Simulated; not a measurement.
**Molecular dynamics of Na4Li3Zn4S8, charge -1**

Input:

```yaml
accuracy: low
crystal:
  lattice:
    - [-4.061697, -7.035066, 0.0]
    - [6.092546, -3.517533, 0.0]
    - [0.0, 0.0, 6.960327]
  atoms:
    - { symbol: Na, position: [0.80110689, 0.5208239, 0.05464633] }
    - { symbol: Li, position: [0.51981888, 0.31831547, 0.38147843] }
    - { symbol: Zn, position: [0.45056722, 0.64697663, 0.62843609] }
    - { symbol: S, position: [0.48633491, 0.35073931, 0.73269196] }
    - { symbol: S, position: [0.48998025, 0.63814405, 0.2823068] }
    - { symbol: Na, position: [0.47376259, -0.01982321, -0.00422291] }
    - { symbol: Li, position: [0.24865974, 0.80055167, 0.36796932] }
    - { symbol: Zn, position: [0.24939221, 0.20769695, 0.59712272] }
    - { symbol: S, position: [0.23447733, 0.8344267, 0.79655933] }
    - { symbol: S, position: [0.25457914, 0.14629072, 0.27789944] }
    - { symbol: Na, position: [0.22531614, 0.5271538, 0.02601843] }
    - { symbol: Zn, position: [-0.03482603, 0.65668106, 0.60937935] }
    - { symbol: S, position: [0.01922747, 0.35166438, 0.7221035] }
    - { symbol: S, position: [-0.01603567, 0.69302946, 0.26801432] }
    - { symbol: Na, position: [-0.00813487, 0.01601221, 0.05797816] }
    - { symbol: Li, position: [0.72165147, 0.82434174, 0.31358518] }
    - { symbol: Zn, position: [0.85185916, 0.13790272, 0.57780314] }
    - { symbol: S, position: [0.7626023, 0.85286904, 0.71580315] }
    - { symbol: S, position: [0.74201815, 0.14896161, 0.27591111] }
total_charge: -1
basis:
  ecutwfc: 420.0
kpoints:
  mp_grid: { grid: [1, 1, 1] }
hamiltonian:
  xc: pbe
scf:
  occupations: { method: fermi_dirac, width: 0.05 }
  lower_state_search: "off"
md:
  timestep: 1
  n_steps: 280
  ensemble: nvt_langevin
  temperature: 650.0
  initial_velocities: maxwell_boltzmann
  seed: 132425
  friction: 0.005
```

Run as:

```bash
$ dft run input.yaml --threads 1 --pin off --max-ram 3072MiB --backend cpu --events-out ev --progress --plain --runs-dir out
```

It goes on from the last frame of an earlier run, with new velocities.

Output, in part (step lines):

```
md step     0: t =     0.00 fs  T =   615.8 K  F+E_penalty+E_count = -27064.79708690 eV  E_kin = 1.512342 eV  (12 SCF iters)
md step     1: t =     1.00 fs  T =   624.8 K  F+E_penalty+E_count = -27064.80251340 eV  E_kin = 1.534435 eV  (7 SCF iters)
md step     2: t =     2.00 fs  T =   621.9 K  F+E_penalty+E_count = -27064.80488354 eV  E_kin = 1.527317 eV  (7 SCF iters)
md step     3: t =     3.00 fs  T =   647.0 K  F+E_penalty+E_count = -27064.80586545 eV  E_kin = 1.588915 eV  (7 SCF iters)
md step     4: t =     4.00 fs  T =   609.2 K  F+E_penalty+E_count = -27064.80614401 eV  E_kin = 1.496095 eV  (7 SCF iters)
md step     5: t =     5.00 fs  T =   616.8 K  F+E_penalty+E_count = -27064.80556772 eV  E_kin = 1.514830 eV  (5 SCF iters)
md step     6: t =     6.00 fs  T =   615.3 K  F+E_penalty+E_count = -27064.80372547 eV  E_kin = 1.511114 eV  (5 SCF iters)
md step     7: t =     7.00 fs  T =   600.9 K  F+E_penalty+E_count = -27064.80093034 eV  E_kin = 1.475878 eV  (5 SCF iters)
[... lines left out ...]
md step   279: t =   279.00 fs  T =   575.7 K  F+E_penalty+E_count = -27064.85458417 eV  E_kin = 1.413794 eV  (5 SCF iters)
md step   280: t =   280.00 fs  T =   603.4 K  F+E_penalty+E_count = -27064.90211372 eV  E_kin = 1.481856 eV  (7 SCF iters)
```

The steps, from the saved trajectory:

```tsv
time (fs)	T (K)	potential energy less start (eV)
0.0	616	0.000
9.0	591	0.004
18.0	609	0.009
27.0	661	-0.063
36.0	620	-0.110
45.0	599	-0.109
54.0	628	-0.060
63.0	563	0.082
72.0	491	0.211
81.0	510	0.052
90.0	626	-0.082
99.0	533	0.004
108.0	539	-0.051
117.0	603	-0.171
126.0	529	-0.121
135.0	555	-0.127
144.0	613	-0.254
153.0	626	-0.365
162.0	658	-0.439
171.0	798	-0.602
180.0	745	-0.638
189.0	731	-0.458
198.0	515	-0.080
207.0	391	0.265
216.0	375	0.354
225.0	451	0.294
234.0	419	0.300
243.0	423	0.269
252.0	551	0.082
261.0	556	-0.079
270.0	510	0.062
279.0	576	-0.057
```

The run went to its last step. The mean temperature of the second half is 14 % below the set value. A run of 0.28 ps of so small a system gives no equilibrium averages. Limits of this set-up: coarse k mesh, low accuracy level, charged cell in a uniform background, uncorrected.

Mean squared displacements from the first frame to the last, about the centre of mass: Na 0.13 Å², Li 0.18 Å², Zn 0.35 Å², S 0.09 Å².

Last frame:

```xyz
19
Lattice="-4.0617 -7.0351 0.0000 6.0925 -3.5175 0.0000 0.0000 0.0000 6.9603" Properties=species:S:1:pos:R:3
Na -0.449 -7.245 0.367
Li 0.128 -4.423 2.471
Zn 1.885 -6.087 4.428
S 0.094 -4.597 5.165
S 1.969 -5.775 2.183
Na -2.028 -3.728 -0.186
Li 4.047 -4.853 2.533
Zn 0.051 -2.247 4.519
S 4.062 -4.639 5.255
S 0.051 -2.394 2.105
Na 2.219 -3.389 0.539
Zn 3.563 -2.424 4.248
S 1.952 -0.982 5.354
S 4.163 -2.431 2.101
Na 0.092 -0.135 0.306
Li 1.923 -7.999 2.383
Zn -2.294 -5.959 3.984
S 2.077 -8.531 5.001
S -1.867 -5.684 1.861
```

Run time: 12 min on 1 thread of AMD EPYC 7R43 64-Core Processor (Zen 3), with other jobs on the host, peak memory 0.59 GiB.
